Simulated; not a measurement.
**TiC (Fm-3m): conversion between chain and input file**

Wanted for TiC (Fm-3m): a conversion between chain and input file.

The COD entry's cell or inner coordinates are ideal or old and differ from later refinements, so a difference from it is no clean test against experiment.

All numbers are computed with an electronic-structure code through its Python package.

## (1) The structure

Symmetry: Fm-3m, No. 225, cubic system. Conventional cell: a = 4.319 Å, b = 4.319 Å, c = 4.319 Å, α = 90.00°, β = 90.00°, γ = 90.00°. Ti (site symmetry m-3m) is surrounded by 6 C at 2.16 Å. C (site symmetry m-3m) has 6 Ti at 2.16 Å as nearest neighbours.

tic.xyz, read by the script:

```xyz
2
Lattice="0.0 2.1593 2.1593 2.1593 0.0 2.1593 2.1593 2.1593 0.0" Properties=species:S:1:pos:R:3 pbc="T T T"
Ti    0.00000000    0.00000000    0.00000000
C     2.15930000    2.15930000    2.15930000
```

## (2) Script

Input file convert.py:

```python
from dataclasses import dataclass
from pathlib import Path

import dft as az


@dataclass
class Options:
    kmesh: tuple[int, ...] = (7, 7, 7)
    occupations: str = "cold"
    smearing_width: float = 0.05
    functional: str = "r2scan"


opts = Options()

system = az.Crystal.from_extxyz("tic.xyz")

setup = (
    system.calculation()
    .mixing("broyden", preconditioner="local_kerker")
    .accuracy("high")
    .kpoints(mesh=opts.kmesh)
    .occupations(opts.occupations, width=opts.smearing_width)
    .functional(opts.functional)
    .forces()
    .stress()
)
Path("written.yaml").write_text(setup.to_yaml())
back = az.Calculation.from_yaml("written.yaml")
print(back.to_python())
print("same input:", back.to_yaml() == setup.to_yaml())
```

## (3) Launch

Command:

```
python convert.py
```

Output:

```text
(
    az.Lattice.of(((0.0, 2.1593, 2.1593), (2.1593, 0.0, 2.1593), (2.1593, 2.1593, 0.0)))
    .atom("Ti", (0.0, 0.0, 0.0))
    .atom("C", (0.5, 0.5, 0.5))
    .calculation()
    .accuracy("high")
    .kpoints(7, 7, 7)
    .functional("r2scan")
    .mixing(algorithm="broyden", preconditioner="local_kerker")
    .occupations(method="cold", width=0.05)
    .forces()
    .stress()
)

same input: True
```

Wall time 0.4 s (1 thread of Arm Neoverse V1, shared host).

written.yaml, as written:

```yaml
crystal:
  lattice:
    - [0.0, 2.1593, 2.1593]
    - [2.1593, 0.0, 2.1593]
    - [2.1593, 2.1593, 0.0]
  atoms:
    - { symbol: Ti, position: [0.0, 0.0, 0.0] }
    - { symbol: C, position: [0.5, 0.5, 0.5] }
accuracy: high
kpoints:
  mp_grid:
    grid: [7, 7, 7]
hamiltonian:
  xc: r2scan
scf:
  mixing:
    algorithm: broyden
    preconditioner: local_kerker
  occupations:
    method: cold
    width: 0.05
output:
  forces: true
  stress: true
```

## (4) Results

```
          quantity  value
runs of the engine      0
```

In words: No electrons are solved here; the output follows from the input alone. The input is only written out: it wasn't run, and its settings aren't tested.
